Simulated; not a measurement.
# AlSiN: one candidate of a structure search, part 2 of 3

The task: take a trial cell of AlSiN to zero force and stress.

DFT PBE, scalar-relativistic, plane waves, PAW. The steps go on from the part before.

**5. Spin check on a coarse mesh**

input.yaml reads:

```yaml
crystal:
  lattice:
    - [3.4326206107, 0.0, 0.0]
    - [0.0, 3.5561007894, 0.0]
    - [0.0, 0.0, 4.0066901132]
  atoms:
    - { symbol: Al, position: [0.5, 0.0, 0.5] }
    - { symbol: Si, position: [0.0, 0.0, 0.0] }
    - { symbol: "N", position: [0.5, 0.5, 0.5], spin: 1.0 }
basis:
  ecutwfc: 420
kpoints:
  mp_grid: { grid: [6, 6, 4] }
hamiltonian:
  xc: pbe
scf:
  occupations: { method: gaussian, width: 0.1 }
  lower_state_search: "off"
output:
  forces: true
  stress: true
  eigenvalues: true
  populations: true
magnetization:
  spin_polarized: true
```

Started as:

```bash
dft run input.yaml --threads 1 --pin off --max-ram 2560MiB --backend cpu --events-out ev --progress --plain --runs-dir out
```

What it wrote, cut to the lines that bear on the results:

```text
[...]
SCF converged after 19 iterations
Magnetization: -0.0000 μB (6.0000 up, 6.0000 down)
Absolute magnetization: 0.0000 μB (∫|ρ↑−ρ↓|, with the PAW one-centre terms)
Spin contamination: 0.0000 ħ² per cell (⟨S²⟩ above its minimum at these occupations)
Per-site moments (μB) at R_I (Å): [(-8.478047750149073e-8, 0.73344578781375), (-1.4995750556477033e-6, 1.0881803540471744), (-4.5044690156890263e-7, 0.73344578781375)]
[...]
        0.000000      -0.000000       0.168306
  P = ⅓ Tr σ = 0.2347 GPa (2.347 kbar)
--- Band table (eV; the first three rows and the last of 96) ---
  k-point 0 ↑: bands = ["-8.8986", "-2.5083", "1.4013", "2.0672", "3.7454", "7.3916", "7.5850", "8.4423", "8.4857", "9.6828", "14.4540"]
[...]
--- Löwdin populations: 3 sites ---
  site symbol       q [e]    m [muB]
     0     Al      2.3552    -0.0000
     1     Si      3.7510    -0.0000
     2      N      5.7576    -0.0000
  spilling = 0.011342 (of n_electrons = 12.000000)
```

Run time: 14 s. Hardware: 1 thread of Intel Xeon at 2.50GHz (Skylake/Cascade Lake), shared host; peak memory 0.35 GiB.

By site:

| atom | Löwdin electrons |
| --- | --- |
| Al1 | 2.36 |
| Si2 | 3.75 |
| N3 | 5.76 |

The same cell is solved with trial moments on N. The largest site moment that stays is 0.00 μB and the cell's total 0.00 μB. The workflow keeps spin only above 0.25 μB on a site, so the next run goes without spin.

[end of part 2 of 3]
